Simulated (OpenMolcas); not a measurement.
# Mn²⁺ among point charges: CASSCF and CASPT2 levels and susceptibility

Aim: the splitting of the states of Mn²⁺ in the field of 4 point charges, its lowest levels with spin-orbit coupling and its magnetic susceptibility.

Program: OpenMolcas 26.06. Level of theory: state-averaged CASSCF and CASPT2, spin-orbit coupling by RASSI with atomic mean-field integrals. These are calculated values, not measurements, unless marked.

## (1) The atom as given

```
Species                           : Mn²⁺ (manganese, Z = 25, 23 electrons)
Basis                             : ANO-RCC-VDZP [5s4p2d1f], 34 functions
Scalar Hamiltonian                : DKH2, point nucleus
Inactive shells                   : 1s 2s 2p 3s 3p
Active space                      : 5 electrons in 5 orbitals (3d)
Some configurations of this space : 3d⁵
Orbitals                          : optimised for each spin and parity, averaged over all roots
```

The outer shells:

3d5
```
3d [↑ ][↑ ][↑ ][↑ ][↑ ]
```

The ion sits among 4 point charges of -2 e arranged as a tetrahedron (Td), 1.75 Å from the ion.

Each step is its own input file, run in one work folder so that later steps find the files of earlier ones. Labels, J, g values, rates, χT and fits are worked out afterwards by a script from the matrices that RASSI stores.

## (2) GATEWAY and SEWARD: basis and integrals

The input, a.inp:

```
&GATEWAY
Coord
1

Mn 0.0 0.0 0.0
Basis=ANO-RCC-VDZP
Group=NoSym
NoMove
AngMom=0.0 0.0 0.0
AMFI
XField
4 Angstrom 0
1.010363 1.010363 1.010363 -2.000000
1.010363 -1.010363 -1.010363 -2.000000
-1.010363 1.010363 -1.010363 -2.000000
-1.010363 -1.010363 1.010363 -2.000000
&SEWARD
```

Command:

```console
OMP_NUM_THREADS=1 MOLCAS_MEM=1689 MOLCAS_PROJECT=a pymolcas a.inp > a.log
```

Standard output:

```text
Basis set label: MN.ANO-RCC...5S4P2D1F.

      Electronic valence basis set:
      ------------------
      Associated Effective Charge  25.000000 au
      Associated Actual Charge     25.000000 au
      Nuclear Model: Point charge

      Shell  nPrim  nBasis  Cartesian Spherical Contaminant
         s      21       5        X
         p      15       4        X
         d      10       2                 X
         f       6       1                 X
                  Relativistic Douglas-Kroll-Hess integrals:
                    - DKH order of Hamiltonian: 2
                    - DKH order of Properties : 0
                  Atomic mean-field integrals
```

## (3) Reference wave functions, sextets, 1 root

The input, a.inp:

```
&RASSCF
FileOrb=start.orb
Symmetry=1
Spin=6
nActEl=5 0 0
Inactive=9
Ras2=5
CIRoot=1 1 1
SDav=1
CIMx=300
Iter=120 100
PrWF=0.3
OrbListing=Nothing
MaxOrb=0
>>> COPY $Project.JobIph JOB001
```

start.orb holds the contracted functions of the basis, ordered by shell, or the orbitals of the step before.

Standard output (excerpt; [...] marks lines left out):

```text
[...]
      Number of active orbitals                  5
[...]
      Spin quantum number                      2.5
[...]
      Active orbitals                            5
[...]
      Number of CSFs                             1
      Number of root(s) required                 1
[...]
      Convergence after 10 iterations
[...]
      Natural orbitals and occupation numbers for root  1
      sym 1:   1.000000   1.000000   1.000000   1.000000   1.000000
::    RASSCF root number  1 Total energy:  -1161.48428799
```

## (4) Reference wave functions, quartets, 24 roots

The input, a.inp:

```
&RASSCF
FileOrb=start.orb
Symmetry=1
Spin=4
nActEl=5 0 0
Inactive=9
Ras2=5
CIRoot=24 24 1
SDav=24
CIMx=300
Iter=120 100
PrWF=0.3
OrbListing=Nothing
MaxOrb=0
>>> COPY $Project.JobIph JOB002
```

Command:

```console
OMP_NUM_THREADS=1 MOLCAS_MEM=1689 MOLCAS_PROJECT=a pymolcas a.inp > a.log
```

Standard output (excerpt; [...] marks lines left out):

```text
[...]
      Number of active orbitals                  5
[...]
      Spin quantum number                      1.5
[...]
      Active orbitals                            5
[...]
      Number of CSFs                            24
      Number of root(s) required                24
[...]
      Convergence after  9 iterations
[...]
      Natural orbitals and occupation numbers for root  1
      sym 1:   0.608000   0.997805   1.397423   0.751227   1.245545
      Natural orbitals and occupation numbers for root  2
      sym 1:   0.581629   0.994905   1.427428   1.215461   0.780577
      Natural orbitals and occupation numbers for root  3
      sym 1:   0.546918   1.467822   0.822598   1.174878   0.987785
::    RASSCF root number  1 Total energy:  -1161.34784612
::    RASSCF root number  2 Total energy:  -1161.34784612
::    RASSCF root number  3 Total energy:  -1161.34784612
[...]
::    RASSCF root number 21 Total energy:  -1161.25019588
::    RASSCF root number 22 Total energy:  -1161.25019588
::    RASSCF root number 23 Total energy:  -1161.25019588
::    RASSCF root number 24 Total energy:  -1161.24845934
```

## (5) Reference wave functions, doublets, 75 roots

The input, a.inp:

```
&RASSCF
FileOrb=start.orb
Symmetry=1
Spin=2
nActEl=5 0 0
Inactive=9
Ras2=5
CIRoot=75 75 1
SDav=75
CIMx=300
Iter=120 100
PrWF=0.3
OrbListing=Nothing
MaxOrb=0
>>> COPY $Project.JobIph JOB003
```

Standard output (excerpt; [...] marks lines left out):

```text
[...]
      Number of active orbitals                  5
[...]
      Spin quantum number                      0.5
[...]
      Active orbitals                            5
[...]
      Number of CSFs                            75
      Number of root(s) required                75
[...]
      Convergence after 10 iterations
[...]
      Natural orbitals and occupation numbers for root  1
      sym 1:   0.531314   1.484205   0.540116   1.463718   0.980647
      Natural orbitals and occupation numbers for root  2
      sym 1:   0.575844   0.574992   0.936259   1.511468   1.401437
      Natural orbitals and occupation numbers for root  3
      sym 1:   0.542316   0.532531   1.462840   0.978510   1.483804
::    RASSCF root number  1 Total energy:  -1161.28999322
::    RASSCF root number  2 Total energy:  -1161.28999322
::    RASSCF root number  3 Total energy:  -1161.28999322
[...]
::    RASSCF root number 27 Total energy:  -1161.24228386
::    RASSCF root number 28 Total energy:  -1161.24228386
::    RASSCF root number 29 Total energy:  -1161.23967069
::    RASSCF root number 30 Total energy:  -1161.23967069
```

## (6) RASSI: spin-orbit coupling between the states

The input, a.inp:

```
&RASSI
NrOfJobIphs=3 1 24 75
1
1 2 3 4 5 6 7 8 9 10 11 12 13 14 15 16 17 18 19 20 21 22 23 24
1 2 3 4 5 6 7 8 9 10 11 12 13 14 15 16 17 18 19 20 21 22 23 24 25 26 27
28 29 30 31 32 33 34 35 36 37 38 39 40 41 42 43 44 45 46 47 48 49 50 51
52 53 54 55 56 57 58 59 60 61 62 63 64 65 66 67 68 69 70 71 72 73 74 75
IphNames
JOB001
JOB002
JOB003
EJob
SpinOrbit
DIPRint=1.0
SOCoupling=1000.0
Subsets=2
Property=9
'ANGMOM' 1 'ANGMOM' 2 'ANGMOM' 3 'MLTPL  1' 1 'MLTPL  1' 2 'MLTPL  1' 3
'AMFI' 1 'AMFI' 2 'AMFI' 3
SOProperty=3
'ANGMOM' 1 'ANGMOM' 2 'ANGMOM' 3
```

Standard output (excerpt; [...] marks lines left out):

```text
SPIN-FREE ENERGIES:
  (Shifted by EMIN (a.u.) =      -1161.4842879854)
 SF State       Relative EMIN(au)   Rel lowest level(eV)    D:o, cm**(-1)      L_eff
     1             0.0000000000        0.0000000000              0.0000         0.0
     2             0.1364418682        3.7127723765          29945.5287         3.6
     3             0.1364418682        3.7127723765          29945.5287         3.6
     4             0.1364418682        3.7127723765          29945.5287         3.6
     5             0.1373771311        3.7382221768          30150.7952         3.8
     6             0.1373771311        3.7382221768          30150.7952         3.8
     7             0.1373771311        3.7382221768          30150.7952         3.8
     8             0.1393147003        3.7909461190          30576.0425         3.9
     9             0.1404573907        3.8220403081          30826.8340         3.9
    10             0.1404573907        3.8220403081          30826.8340         3.9
[...]
Eigenvalues of complex Hamiltonian:
   -----------------------------------
  (Shifted by EMIN (a.u.) =      -1161.4842879854)
 SO State       Relative EMIN(au)   Rel lowest level(eV)    D:o, cm**(-1)     J-value
     1            -0.0000640414        0.0000000000              0.0000         2.0
     2            -0.0000640414        0.0000000000              0.0000         2.0
     3            -0.0000640395        0.0000000509              0.0004         1.5
     4            -0.0000640395        0.0000000509              0.0004         2.0
     5            -0.0000640395        0.0000000509              0.0004         2.0
     6            -0.0000640395        0.0000000509              0.0004         2.3
     7             0.1363058033        3.7108125158          29929.7214         3.0
     8             0.1363058033        3.7108125158          29929.7214         3.0
     9             0.1363136474        3.7110259663          29931.4430         3.0
    10             0.1363136474        3.7110259663          29931.4430         3.4
    11             0.1363136474        3.7110259663          29931.4430         3.3
[...]
```

These steps took 26 s in all on 1 thread of Arm Neoverse V1, shared host.

Spin-free states, with their symmetry labels:

```csv
state,degeneracy,E (cm-1),free-ion L (%)
6A1,1,0,S (100)
4T1,3,29946,G (88)
4T2,3,30151,G (99)
4A1,1,30576,G (100)
4E,2,30827,G (100)
4T1,3,36154,P (88)
4T2,3,37287,D (98)
4E,2,38349,D (100)
2T2,3,42643,I (87)
2A2,1,42649,I (91)
2T1,3,43090,I (94)
2T2,3,43268,I (97)
2E,2,43418,I (97)
2A1,1,43563,I (100)
2T2,3,47608,D (62)
2E,2,49166,D (85)
2A2,1,50035,F (91)
2T1,3,50476,F (92)
4T1,3,50599,F (100)
2T2,3,51366,F (53)
4T2,3,51377,F (98)
4A2,1,51758,F (100)
2T1,3,53114,H (90)
2T1,3,53687,H (94)
```

With spin-orbit coupling:

| E (cm-1) | Degeneracy | Label | 2S+1 | g |
| --- | --- | --- | --- | --- |
| 0.0 | 6 |  | 6 |  |
| 29930 | 2 | Γ6 | 4 | 2.95 2.95 2.95 |
| 29931 | 4 | Γ8 | 4 |  |
| 29949 | 2 | Γ7 | 4 | 2.44 2.44 2.44 |
| 29954 | 4 | Γ8 | 4 |  |
| 30129 | 2 | Γ6 | 4 | 3.48 3.48 3.48 |
| 30130 | 4 |  | 4 |  |
| 30166 | 4 | Γ8 | 4 |  |
| 30178 | 2 | Γ7 | 4 | 1.73 1.73 1.73 |
| 30576 | 4 | Γ8 | 4 |  |
| 30824 | 2 | Γ7 | 4 | 1.91 1.91 1.91 |
| 30826 | 4 | Γ8 | 4 |  |
| 30828 | 2 | Γ6 | 4 | 2.09 2.09 2.09 |
| 36008 | 4 | Γ8 | 4 |  |
| 36050 | 2 | Γ7 | 4 | 2.53 2.53 2.53 |
| 36058 | 4 | Γ8 | 4 |  |
| 36115 | 2 | Γ6 | 4 | 2.66 2.66 2.66 |
| 37209 | 2 | Γ7 | 4 | 3.98 3.98 3.98 |
| 37312 | 4 | Γ8 | 4 |  |
| 37375 | 2 | Γ6 | 4 | 1.23 1.23 1.23 |
| 37476 | 4 | Γ8 | 4 |  |
| 38359 | 2 | Γ6 | 4 | 2.04 2.04 2.04 |
| 38390 | 4 | Γ8 | 4 |  |
| 38421 | 2 | Γ7 | 4 | 2.07 2.07 2.07 |

The table of states holds 24 of 43 computed; the rest, higher up, is left out. Principal g values are given for doublets only; a zero marks a field direction without first-order Zeeman splitting.

Powder χT (cm³ K/mol): 4.39 at 2 K, 4.39 at 5 K, 4.39 at 10 K, 4.39 at 20 K, 4.39 at 50 K, 4.39 at 100 K, 4.39 at 150 K, 4.39 at 200 K, 4.39 at 250 K, 4.39 at 300 K.

A ligand-field fit to the states below 45000 cm-1 gives 10Dq = -2280 cm-1, B = 1045 cm-1 and C = 3994 cm-1 (C/B = 3.82), with a deviation of 222 cm-1.

(Continued in part 2 of 2.)
